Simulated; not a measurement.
# Hf2TiN3: what a guessed cell relaxes into, part 3 of 4

The task: take a trial cell of Hf2TiN3 to zero force and stress.

DFT PBE, scalar-relativistic, plane waves, PAW. The steps go on from the part before.

## Step 4: Full relaxation

The end of the coarse run is made exact in the group found at a tolerance of 0.06 Å and reduced to its primitive cell. The moments had died out, so spin is switched off.

input.yaml reads:

```yaml
crystal:
  lattice:
    - [3.1553469369, 0.0, 0.0]
    - [-1.5776734684, 2.7326106051, 0.0]
    - [0.0, 0.0, 7.7095020273]
  atoms:
    - { symbol: Hf, position: [0.6666666667, 0.3333333333, 0.8257366654] }
    - { symbol: Hf, position: [0.3333333333, 0.6666666667, 0.1742633346] }
    - { symbol: Ti, position: [0.0, 0.0, 0.5] }
    - { symbol: "N", position: [0.0, 0.0, 0.0] }
    - { symbol: "N", position: [0.6666666667, 0.3333333333, 0.3426788817] }
    - { symbol: "N", position: [0.3333333333, 0.6666666667, 0.6573211183] }
basis:
  ecutwfc: 420
kpoints:
  mp_grid: { grid: [12, 12, 6] }
hamiltonian:
  xc: pbe
scf:
  occupations: { method: gaussian, width: 0.1 }
output:
  forces: true
  stress: true
  eigenvalues: true
  write_density: true
  write_potential: true
  elf: true
  volumetric_format: npy
relax:
  adjacent_minimum: "off"
  f_tol: 0.01
  max_steps: 80
  cell: { stress_tol: 0.05 }
```

Launch:

```bash
$ dft run input.yaml --threads 1 --pin off --max-ram 2560MiB --backend cpu --events-out ev --progress --plain --runs-dir out
```

Output:

```text
Warning: RAYON_NUM_THREADS=1 ignored (pool sized by the plan → 1); use --threads N
Engine: dft, x86_64-unknown-linux-gnu
Pseudopotentials: kind: paw
Pseudopotential: Hf, paw, valence charge 26, recommended cutoff 420 eV (normal), Hf.paw
Pseudopotential: Ti, paw, valence charge 12, recommended cutoff 420 eV (normal), Ti.paw
Pseudopotential: N, paw, valence charge 5, recommended cutoff 420 eV (normal), N.paw
Functional definition: PBE
  parameter kappa = 0.804
  parameter beta = 0.06672455060314922
  exchange = pbe_x(kappa = kappa, mu = beta*pi^2/3)
  correlation = pbe_c(beta = beta)
Crystal: 6 atoms, lattice volume = 66.474 Å³
Basis set: ecut = 420 eV, 1261 PW (Γ), exchange–correlation on 48×48×108 points (8 copies of the dense FFT grid, shifted against one another)
Bands: 48, of which v1, the nominal top of the filled ones, is band 40 counted from 1 (39 counted from 0)
Symmetry: 12 space group operations
Space group: P-3m1 (ITA 164), of the structure as read, at distance tolerance 4.1e-5 Å
k-points: 100 of 864
Non-local potential: Hf, projectors of the file, l = 0: 3, l = 1: 2, l = 2: 2, l = 3: 3
Non-local potential: Ti, projectors of the file, l = 0: 3, l = 1: 2, l = 2: 3, l = 3: 1
Non-local potential: N, projectors of the file, l = 0: 2, l = 1: 2, l = 2: 1
PAW form: soft (Blöchl's): semilocal exchange-correlation on the pseudo side does not see the compensation charge
PAW one-centre angular grid: Hf, 590 points (default); XC on 64 Gauss nodes
PAW one-centre angular grid: Ti, 590 points (default); XC on 64 Gauss nodes
PAW one-centre angular grid: N, 110 points (default); XC on 64 Gauss nodes
Initial density: superposition of atomic densities (neutral atoms: chi_scale 0, normalization atom), corrected by the library's trained network
Initial wavefunctions: pseudopotential atomic-orbital guess
Functional: x = pbe(κ = 0.804, μ = 0.2195149727645171), c = pbe(β = 0.06672455060314922)
SCF iter   1: F=—  HF=-35104.388862 eV  |F-HF|=—  |Δ(HF+E_count)|=         —  Δρ=7.87e-3  dr2=1.89e-1  ethr=1.77e-3  ⟨swp⟩=4.8  Hψ=14746  notcnv=0
preconditioner: auto → Kerker (q_TF=auto, 2.808 Å⁻¹)  [metal: Δε(μ)=0.003 eV  Ē_g=17.723 eV  σ=0.100 eV  W_gap=0.02  n_scr=24 (ndim 8)  ℏωp=38.9 eV  f_vac=0.000  D(μ)=2.11/eV (n_scr^D=10)]
SCF iter   2: F=—  HF=-35104.379575 eV  |F-HF|=—  |Δ(HF+E_count)|=   9.29e-3  Δρ=4.22e-3  dr2=7.55e-2  ethr=2.39e-4  ⟨swp⟩=1.0  Hψ=5600  notcnv=0
SCF iter   3: F=—  HF=-35104.373751 eV  |F-HF|=—  |Δ(HF+E_count)|=   5.82e-3  Δρ=8.65e-4  dr2=4.73e-3  ethr=9.56e-5  ⟨swp⟩=1.4  Hψ=4631  notcnv=0
SCF iter   4: F=—  HF=-35104.373398 eV  |F-HF|=—  |Δ(HF+E_count)|=   3.53e-4  Δρ=6.04e-4  dr2=4.22e-4  ethr=5.99e-6  ⟨swp⟩=2.0  Hψ=6995  notcnv=0
SCF iter   5: F=—  HF=-35104.373135 eV  |F-HF|=—  |Δ(HF+E_count)|=   2.63e-4  Δρ=3.37e-4  dr2=1.38e-4  ethr=5.34e-7  ⟨swp⟩=2.1  Hψ=7591  notcnv=0
SCF iter   6: F=—  HF=-35104.373097 eV  |F-HF|=—  |Δ(HF+E_count)|=   3.81e-5  Δρ=8.56e-5  dr2=6.38e-6  ethr=1.75e-7  ⟨swp⟩=2.1  Hψ=6216  notcnv=0
SCF iter   7: F=—  HF=-35104.373060 eV  |F-HF|=—  |Δ(HF+E_count)|=   3.70e-5  Δρ=2.40e-5  dr2=7.06e-7  ethr=8.08e-9  ⟨swp⟩=2.0  Hψ=8046  notcnv=0  defer=37
SCF iter   8: F=-35104.373060 eV  HF=-35104.373060 eV  |F-HF|=3.44e-8  |Δ(HF+E_count)|=   4.34e-7  Δρ=7.53e-6  dr2=4.34e-8  ethr=1.27e-10  ⟨swp⟩=14.3  Hψ=44620  notcnv=0
SCF 1 converged in 8 iterations: F = -35104.373060 eV  dr2 = 4.34e-8
relax step   1: F+E_penalty+E_count = -35104.37305991 eV  Δ(F+E_penalty+E_count) = +0.000e0 eV  max|allowed force component| = 1.951e-1 eV/Å  Δτ_max = 0.0000 Å  P = +0.091 GPa  Ω = 66.474 Å³  (8 SCF iters, dr2 threshold 1.00e-7 eV, accepted)
Crystal: 6 atoms, lattice volume = 66.521 Å³
Basis set: ecut = 420 eV, 1273 PW (Γ), exchange–correlation on 48×48×108 points (8 copies of the dense FFT grid, shifted against one another)
Initial density: handed on by an earlier stage of this run
Initial wavefunctions: those handed on with the density
iter 1 solved again at ethr=1.25e-4 eV; its pass at ethr=3.10e-3 eV (dr2=9.88e-2 eV) is discarded
SCF iter   1: F=—  HF=-35104.382231 eV  |F-HF|=—  |Δ(HF+E_count)|=         —  Δρ=5.82e-3  dr2=9.99e-2  ethr=1.25e-4  ⟨swp⟩=1.0  Hψ=22460  notcnv=0
preconditioner: auto → Kerker (q_TF=auto, 2.808 Å⁻¹)  [metal: Δε(μ)=0.022 eV  Ē_g=17.762 eV  σ=0.100 eV  W_gap=0.12  n_scr=24 (ndim 8)  ℏωp=38.9 eV  f_vac=0.000  D(μ)=2.05/eV (n_scr^D=10)]
SCF iter   2: F=—  HF=-35104.377839 eV  |F-HF|=—  |Δ(HF+E_count)|=   4.39e-3  Δρ=3.22e-3  dr2=4.11e-2  ethr=1.25e-4  ⟨swp⟩=1.0  Hψ=4800  notcnv=0
SCF iter   3: F=—  HF=-35104.374759 eV  |F-HF|=—  |Δ(HF+E_count)|=   3.08e-3  Δρ=6.66e-4  dr2=2.03e-3  ethr=5.21e-5  ⟨swp⟩=1.1  Hψ=4813  notcnv=0
SCF iter   4: F=—  HF=-35104.374629 eV  |F-HF|=—  |Δ(HF+E_count)|=   1.29e-4  Δρ=5.44e-4  dr2=4.00e-4  ethr=2.57e-6  ⟨swp⟩=2.4  Hψ=8768  notcnv=0
SCF iter   5: F=—  HF=-35104.374309 eV  |F-HF|=—  |Δ(HF+E_count)|=   3.20e-4  Δρ=2.75e-4  dr2=8.89e-5  ethr=5.06e-7  ⟨swp⟩=2.0  Hψ=7954  notcnv=0
SCF iter   6: F=—  HF=-35104.374289 eV  |F-HF|=—  |Δ(HF+E_count)|=   1.98e-5  Δρ=7.48e-5  dr2=5.69e-6  ethr=1.12e-7  ⟨swp⟩=2.0  Hψ=7472  notcnv=0
SCF iter   7: F=—  HF=-35104.374287 eV  |F-HF|=—  |Δ(HF+E_count)|=   2.05e-6  Δρ=1.58e-5  dr2=1.94e-7  ethr=7.59e-10  ⟨swp⟩=8.7  Hψ=40149  notcnv=0
SCF iter   8: F=-35104.374287 eV  HF=-35104.374287 eV  |F-HF|=2.95e-8  |Δ(HF+E_count)|=   2.85e-7  Δρ=5.61e-6  dr2=3.03e-8  ethr=2.46e-10  ⟨swp⟩=9.3  Hψ=36515  notcnv=0
SCF 2 converged in 8 iterations: F = -35104.374287 eV  dr2 = 3.03e-8
  Residual-converged pass: ⟨swp⟩=1.0  Hψ=5202  notcnv=0  max |occ|·‖R‖ = 7.1e-9 eV (tolerance 1.0e-8 eV)  dr2=3.03e-8  dr2_onsite=8.69e-9  max |Δocc| = 8.5e-11
relax step   2: F+E_penalty+E_count = -35104.37428677 eV  Δ(F+E_penalty+E_count) = -1.227e-3 eV  max|allowed force component| = 1.061e-1 eV/Å  Δτ_max = 0.0122 Å  P = -0.105 GPa  Ω = 66.521 Å³  energy of the carried Pulay correction = -1.439e-4 eV  (8 SCF iters, dr2 threshold 6.00e-7 eV, accepted)
Crystal: 6 atoms, lattice volume = 66.499 Å³
iter 1 solved again at ethr=1.80e-6 eV; its pass at ethr=3.10e-3 eV (dr2=1.42e-3 eV) is discarded
SCF iter   1: F=—  HF=-35104.377049 eV  |F-HF|=—  |Δ(HF+E_count)|=         —  Δρ=8.80e-4  dr2=1.39e-3  ethr=1.80e-6  ⟨swp⟩=2.1  Hψ=21613  notcnv=0
preconditioner: auto → Kerker (q_TF=auto, 2.808 Å⁻¹)  [metal: Δε(μ)=0.013 eV  Ē_g=17.802 eV  σ=0.100 eV  W_gap=0.07  n_scr=24 (ndim 8)  ℏωp=38.9 eV  f_vac=0.000  D(μ)=2.11/eV (n_scr^D=10)]
SCF iter   2: F=—  HF=-35104.376973 eV  |F-HF|=—  |Δ(HF+E_count)|=   7.64e-5  Δρ=5.10e-4  dr2=5.58e-4  ethr=1.76e-6  ⟨swp⟩=1.0  Hψ=4800  notcnv=0
SCF iter   3: F=—  HF=-35104.376870 eV  |F-HF|=—  |Δ(HF+E_count)|=   1.03e-4  Δρ=8.21e-5  dr2=1.36e-5  ethr=7.06e-7  ⟨swp⟩=1.1  Hψ=4818  notcnv=0
SCF iter   4: F=—  HF=-35104.376867 eV  |F-HF|=—  |Δ(HF+E_count)|=   2.92e-6  Δρ=5.80e-5  dr2=3.15e-6  ethr=1.72e-8  ⟨swp⟩=2.0  Hψ=8698  notcnv=0
SCF iter   5: F=—  HF=-35104.376865 eV  |F-HF|=—  |Δ(HF+E_count)|=   1.65e-6  Δρ=2.58e-5  dr2=6.14e-7  ethr=3.99e-9  ⟨swp⟩=2.1  Hψ=7574  notcnv=0
SCF iter   6: F=-35104.376865 eV  HF=-35104.376865 eV  |F-HF|=7.38e-8  |Δ(HF+E_count)|=   1.23e-7  Δρ=5.62e-6  dr2=7.34e-8  ethr=7.59e-10  ⟨swp⟩=9.7  Hψ=35174  notcnv=0
SCF 3 converged in 6 iterations: F = -35104.376865 eV  dr2 = 7.34e-8
  Residual-converged pass: ⟨swp⟩=1.0  Hψ=5201  notcnv=0  max |occ|·‖R‖ = 7.1e-9 eV (tolerance 1.0e-8 eV)  dr2=7.34e-8  dr2_onsite=1.35e-8  max |Δocc| = 1.1e-10
relax step   3: F+E_penalty+E_count = -35104.37686520 eV  Δ(F+E_penalty+E_count) = -2.578e-3 eV  max|allowed force component| = 5.078e-2 eV/Å  Δτ_max = 0.0026 Å  P = +0.039 GPa  Ω = 66.499 Å³  energy of the carried Pulay correction = -7.802e-5 eV  (6 SCF iters, dr2 threshold 6.00e-7 eV, accepted)
[... 11 lines left out ...]
relax step   4: F+E_penalty+E_count = -35104.37704004 eV  Δ(F+E_penalty+E_count) = -1.748e-4 eV  max|allowed force component| = 1.643e-2 eV/Å  Δτ_max = 0.0028 Å  P = +0.094 GPa  Ω = 66.497 Å³  energy of the carried Pulay correction = -7.084e-5 eV  (6 SCF iters, dr2 threshold 1.61e-7 eV, accepted)
[... 11 lines left out ...]
relax step   5: F+E_penalty+E_count = -35104.37695414 eV  Δ(F+E_penalty+E_count) = +8.590e-5 eV  max|allowed force component| = 5.848e-3 eV/Å  Δτ_max = 0.0011 Å  P = -0.045 GPa  Ω = 66.538 Å³  energy of the carried Pulay correction = -1.969e-4 eV  (7 SCF iters, dr2 threshold 2.74e-8 eV, accepted)
[... 11 lines left out ...]
relax step   6: F+E_penalty+E_count = -35104.37698784 eV  Δ(F+E_penalty+E_count) = -3.369e-5 eV  max|allowed force component| = 4.075e-5 eV/Å  Δτ_max = 0.0003 Å  P = -0.001 GPa  Ω = 66.528 Å³  energy of the carried Pulay correction = -1.667e-4 eV  (7 SCF iters, dr2 threshold 7.43e-9 eV, accepted)
Initial wavefunctions: pseudopotential atomic-orbital guess (no wavefunctions were taken with the density)
iter 1 solved again at ethr=3.60e-8 eV; its pass at ethr=3.10e-3 eV (dr2=2.85e-5 eV) is discarded
SCF iter   1: F=—  HF=-35104.377298 eV  |F-HF|=—  |Δ(HF+E_count)|=         —  Δρ=4.26e-5  dr2=6.94e-8  ethr=3.60e-8  ⟨swp⟩=3.2  Hψ=28294  notcnv=0
preconditioner: auto → Kerker (q_TF=auto, 2.808 Å⁻¹)  [metal: Δε(μ)=0.002 eV  Ē_g=17.792 eV  σ=0.100 eV  W_gap=0.01  n_scr=24 (ndim 8)  ℏωp=38.9 eV  f_vac=0.000  D(μ)=2.09/eV (n_scr^D=10)]
SCF iter   2: F=—  HF=-35104.377252 eV  |F-HF|=—  |Δ(HF+E_count)|=   4.64e-5  Δρ=2.22e-5  dr2=1.96e-8  ethr=8.79e-11  ⟨swp⟩=2.5  Hψ=9426  notcnv=0
SCF iter   3: F=—  HF=-35104.377252 eV  |F-HF|=—  |Δ(HF+E_count)|=   6.27e-7  Δρ=1.42e-6  dr2=3.22e-10  ethr=2.48e-11  ⟨swp⟩=2.0  Hψ=7560  notcnv=0
SCF iter   4: F=—  HF=-35104.377252 eV  |F-HF|=—  |Δ(HF+E_count)|=  3.93e-10  Δρ=5.16e-7  dr2=7.52e-11  ethr=1.00e-12  ⟨swp⟩=2.4  Hψ=8860  notcnv=0
iter 5 did not close the SCF: its close was put off for the readings that it lacked (scf_convergence_deferred on its scf_iter line)
SCF iter   5: F=-35104.377252 eV  HF=-35104.377252 eV  |F-HF|=5.09e-11  |Δ(HF+E_count)|=  1.09e-10  Δρ=2.56e-7  dr2=2.45e-11  ethr=1.00e-12  ⟨swp⟩=1.0  Hψ=4800  notcnv=0
iter 6 did not close the SCF: its close was put off for the readings that it lacked (scf_convergence_deferred on its scf_iter line)
SCF iter   6: F=-35104.377252 eV  HF=-35104.377252 eV  |F-HF|=7.28e-12  |Δ(HF+E_count)|=  5.82e-11  Δρ=4.72e-8  dr2=2.33e-12  ethr=1.00e-12  ⟨swp⟩=1.0  Hψ=4800  notcnv=0
iter 7 did not close the SCF: its close was put off for the readings that it lacked (scf_convergence_deferred on its scf_iter line)
SCF iter   7: F=-35104.377252 eV  HF=-35104.377252 eV  |F-HF|=7.28e-12  |Δ(HF+E_count)|=  2.18e-11  Δρ=1.80e-8  dr2=3.69e-13  ethr=1.00e-12  ⟨swp⟩=1.0  Hψ=4800  notcnv=0
iter 8 did not close the SCF: its close was put off for the readings that it lacked (scf_convergence_deferred on its scf_iter line)
SCF iter   8: F=-35104.377252 eV  HF=-35104.377252 eV  |F-HF|=0.00e0  |Δ(HF+E_count)|=  1.46e-11  Δρ=4.91e-9  dr2=3.21e-14  ethr=1.00e-12  ⟨swp⟩=1.0  Hψ=4800  notcnv=0
SCF iter   9: F=-35104.377252 eV  HF=-35104.377252 eV  |F-HF|=7.28e-12  |Δ(HF+E_count)|=    0.00e0  Δρ=1.69e-9  dr2=8.74e-15  ethr=1.00e-12  ⟨swp⟩=3.5  Hψ=17789  notcnv=0
SCF 7 converged in 9 iterations: F = -35104.377252 eV  dr2 = 8.74e-15
relax step   7: F+E_penalty+E_count = -35104.37725233 eV  Δ(F+E_penalty+E_count) = -2.645e-4 eV  max|allowed force component| = 3.142e-5 eV/Å  Δτ_max = 0.0000 Å  P = +0.004 GPa  Ω = 66.528 Å³  stress off target by 2.29e-2 GPa  SCF on the basis re-selected at this cell (its energy is not comparable with the rows above)  (9 SCF iters)
basis re-selected at this cell: Δ(F+E_penalty+E_count) = -2.645e-4 eV, ΔP = +0.005 GPa vs the last step (what re-selecting the basis moved, of the pressure what is left beyond the Pulay correction that the steps carried, after the strain that the cell walked since its last selection, with what the two solves' SCF thresholds leave and, on support functions, any second-order correction that the steps lacked; it is no measure of the basis error at this ecutwfc). This SCF's stress stands 2.29e-2 GPa from its target on what of the cell is left free (relax.cell.stress_tol is 5.00e-2 GPa) and its largest allowed force component is 3.14e-5 eV/Å (relax.f_tol is 1.00e-2 eV/Å): within both
SCF converged after 9 iterations
Free energy (F): -35104.377252 eV
Harris-Foulkes:  -35104.377252 eV  (|F-HF|=7.28e-12)
Internal energy: -35104.366791 eV  (E = F + TS)
E sigma→0 (E₀):  -35104.372022 eV
Entropy (-TS):   -0.010461 eV (-1.743 meV/atom)
Fermi energy:    21.410654 eV
--- Per-component energies (eV) ---
  E_band       = 195.607181
  E_kinetic    = 1517.465568
  E_local      = -11371.523954  (includes V_loc(G=0)·N_el)
  E_nonlocal   = -2344.597939
  E_hartree    = 5332.600222
  E_xc         = -882.479014
  E_vxc        = -890.257957  (∫ρ·V_xc dr)
  E_paw        = -15283.893044  (= ΣΔE_a)
  E_vpaw       = 2619.320610  (= ΣTr[D̂ρ^β])
  E_aug_tail   = 0.000406  (compensation charges beyond the density's cutoff)
  E_ewald      = -12071.939037
  E_smearing   = -0.010461  (= −TS)
  E_closure    = -0.000000  (closes the sum)
  Σ components = -35104.377252   (vs F -35104.377252, Δ=0.00e0)
--- Forces (eV/Å), atoms counted from 1 ---
  atom   1  Hf    -0.00000000     0.00000000    -0.00000926
  atom   2  Hf     0.00000000    -0.00000000     0.00000926
  atom   3  Ti     0.00000000     0.00000000     0.00000000
  atom   4  N      0.00000000    -0.00000000     0.00000000
  atom   5  N     -0.00000000     0.00000000     0.00003142
  atom   6  N      0.00000000     0.00000000    -0.00003142
  max |Σ_I F_I| component: 4.63e-18 eV/Å
--- Stress (GPa, compression-positive) ---
        0.017786      -0.000000       0.000000
       -0.000000       0.017786       0.000000
        0.000000       0.000000      -0.022944
  P = ⅓ Tr σ = 0.0042 GPa (0.042 kbar)
--- Band table (eV; the first three rows and the last of 100) ---
  k-point 0: bands = ["-41.2840", "-41.2600", "-36.3936", "-12.7528", "-12.5390", "-12.5390", "-10.4081", "-9.9512", "-9.7395", "-9.7395", "-9.7074", "-9.7074", "4.1473", "5.8867", "5.9789", "8.7964", "8.7964", "8.8005", "8.8193", "8.8277", "8.8313", "8.8313", "8.8602", "8.8602", "8.8820", "8.8820", "8.8930", "8.9027", "8.9038", "13.9742", "14.3545", "16.0013", "16.0013", "16.1365", "16.1365", "18.7785", "18.7785", "18.8383", "20.9008", "20.9008", "21.0758", "22.5026", "22.5240", "22.5240", "23.1215", "23.2268", "23.2268", "23.7981"]
  k-point 1: bands = ["-41.2840", "-41.2601", "-36.3936", "-12.7535", "-12.5390", "-12.5390", "-10.3995", "-9.9595", "-9.7394", "-9.7394", "-9.7075", "-9.7075", "4.2084", "5.5269", "6.2862", "8.7944", "8.7960", "8.7960", "8.8152", "8.8294", "8.8317", "8.8317", "8.8604", "8.8604", "8.8819", "8.8819", "8.9027", "8.9038", "8.9149", "13.4843", "14.9942", "15.7666", "15.7666", "16.4757", "16.4757", "18.5147", "18.5738", "18.5738", "20.9798", "20.9798", "21.1685", "22.2470", "22.5963", "22.5963", "23.0605", "23.0605", "23.4804", "24.0700"]
  k-point 2: bands = ["-41.2839", "-41.2601", "-36.3936", "-12.7549", "-12.5390", "-12.5390", "-10.3813", "-9.9772", "-9.7391", "-9.7391", "-9.7078", "-9.7078", "4.3781", "5.1350", "6.5255", "8.7847", "8.7951", "8.7951", "8.8130", "8.8303", "8.8325", "8.8325", "8.8608", "8.8608", "8.8815", "8.8815", "8.9027", "8.9038", "8.9550", "13.0547", "15.5886", "15.5886", "15.8835", "16.9606", "16.9606", "17.7620", "18.0963", "18.0963", "21.1542", "21.1542", "21.3245", "21.9361", "22.3516", "22.3516", "23.3649", "23.3649", "24.0672", "24.4013"]
  k-point 99: bands = ["-41.2201", "-41.2201", "-36.3563", "-12.7436", "-12.7436", "-12.6679", "-10.3178", "-10.2948", "-10.2948", "-10.1748", "-9.9578", "-9.9578", "5.8534", "6.0970", "6.0970", "8.8140", "8.8140", "8.8345", "8.8431", "8.8431", "8.8498", "8.8538", "8.8598", "8.8598", "8.8743", "8.8743", "8.9101", "8.9101", "8.9350", "14.5489", "14.5489", "14.8426", "15.8232", "15.9258", "15.9440", "15.9440", "16.4554", "16.4554", "21.9991", "22.2620", "22.2620", "22.9005", "23.2491", "23.2491", "24.7344", "24.7344", "25.2217", "25.4276"]
--- Relaxed structure (6 steps of the walk, 6 accepted, 1 SCFs on fresh bases) ---
  F+E_penalty+E_count = -35104.37725233 eV   max|allowed force component| = 3.142e-5 eV/Å   (the final SCF, on the basis selected at the relaxed cell)
  cell:  # Å, volume = 66.5280 Å³
    - [3.1639878925010834, -2.8946529047954352e-11, 9.801036847946931e-33]
    - [-1.5819939462254733, 2.740093892186799, 2.961837559798696e-34]
    - [2.394700644984215e-32, 1.4661432520311522e-32, 7.673689651534314]
  atoms:
    - { symbol: Hf, position: [0.6666666666666666, 0.3333333333333333, 0.8242431525816329] }
    - { symbol: Hf, position: [0.3333333333333333, 0.6666666666666665, 0.17575684741836706] }
    - { symbol: Ti, position: [1.8838902690039308e-35, 1.982235580326259e-35, 0.5] }
    - { symbol: N, position: [-1.3904099434821944e-35, -1.1012419890737864e-35, -9.375462199298585e-21] }
    - { symbol: N, position: [0.6666666666666666, 0.3333333333333333, 0.3422612307483814] }
    - { symbol: N, position: [0.3333333333333333, 0.6666666666666665, 0.6577387692516184] }
```

Wall time 2.2 min (1 thread of Intel Xeon at 2.70GHz, shared host); peak memory 0.59 GiB.

Step by step:

| step | energy from step 1 (eV/cell) | largest force component (eV/Å) | pressure (GPa) | volume (Å³) |
| --- | --- | --- | --- | --- |
| 1 | 0.0000 | 0.1951 | 0.09 | 66.47 |
| 2 | -0.0012 | 0.1061 | -0.10 | 66.52 |
| 3 | -0.0038 | 0.0508 | 0.04 | 66.50 |
| 4 | -0.0040 | 0.0164 | 0.09 | 66.50 |
| 5 | -0.0039 | 0.0058 | -0.04 | 66.54 |
| 6 | -0.0039 | 0.0000 | 0.00 | 66.53 |
| 7 | -0.0042 | 0.0000 | 0.00 | 66.53 |

Step 1 is the start. Step 7 repeats the geometry before it on a plane-wave basis chosen anew for that cell, so its energy need not be comparable with the rows above.

|  | before | after | change |
| --- | --- | --- | --- |
| a (Å) | 3.155 | 3.164 | +0.3 % |
| b (Å) | 3.155 | 3.164 | +0.3 % |
| c (Å) | 7.710 | 7.674 | -0.5 % |
| volume (Å³/atom) | 11.08 | 11.09 | +0.1 % |
| shortest distance (Å) | 2.189 | 2.191 | +0.1 % |
| space group (0.01 Å) | P-3m1 | P-3m1 | same |

Forces and stress were held to the start's 12 operations: a distortion of lower symmetry was not tested.

Density in a lattice plane of the grid's cell (edges 3.16 and 7.67 Å, at 0.000 of the third edge), which holds Ti and N.

Values in e/Å³, 12 rows by 6 columns:
```
 1.48  0.78  0.32  0.32  0.32  0.78
 0.23  0.23  0.50  1.11  0.50  0.23
 0.14  0.17  0.36  0.61  0.36  0.17
 0.17  0.20  0.38  0.57  0.38  0.20
 3.06  1.02  0.30  0.33  0.30  1.02
10.05  4.71  0.30  0.17  0.30  4.71
 3.06  1.02  0.30  0.33  0.30  1.02
 0.17  0.20  0.38  0.57  0.38  0.20
 0.14  0.17  0.36  0.61  0.36  0.17
 0.23  0.23  0.50  1.11  0.50  0.23
 1.48  0.78  0.32  0.32  0.32  0.78
 3.51  2.10  0.39  0.18  0.39  2.10
```
Columns run along the first of these edges and rows up along the second, over one cell in 6 and 12 even steps from the bottom left corner. Atoms in the plane (fractional): Ti at (0.00, 0.50), N at (1.00, 1.00).

ELF in the same plane.

Values, 12 rows by 6 columns:
```
0.80 0.72 0.18 0.12 0.18 0.72
0.37 0.18 0.17 0.36 0.17 0.18
0.21 0.17 0.14 0.16 0.14 0.17
0.13 0.20 0.52 0.65 0.52 0.20
0.61 0.32 0.22 0.53 0.22 0.32
0.00 0.61 0.11 0.17 0.11 0.61
0.61 0.32 0.22 0.53 0.22 0.32
0.13 0.20 0.52 0.65 0.52 0.20
0.21 0.17 0.14 0.16 0.14 0.17
0.37 0.18 0.17 0.36 0.17 0.18
0.80 0.72 0.18 0.12 0.18 0.72
0.00 0.74 0.54 0.16 0.54 0.74
```
Columns run along the first of these edges and rows up along the second, over one cell in 6 and 12 even steps from the bottom left corner. Atoms in the plane (fractional): Ti at (0.00, 0.50), N at (1.00, 1.00).

Both are smooth fields of the valence electrons: close to the nuclei they are not physical.

Outside the cores ELF peaks at 0.82 in the shell around N, 0.7 Å from N.

[end of part 3 of 4]
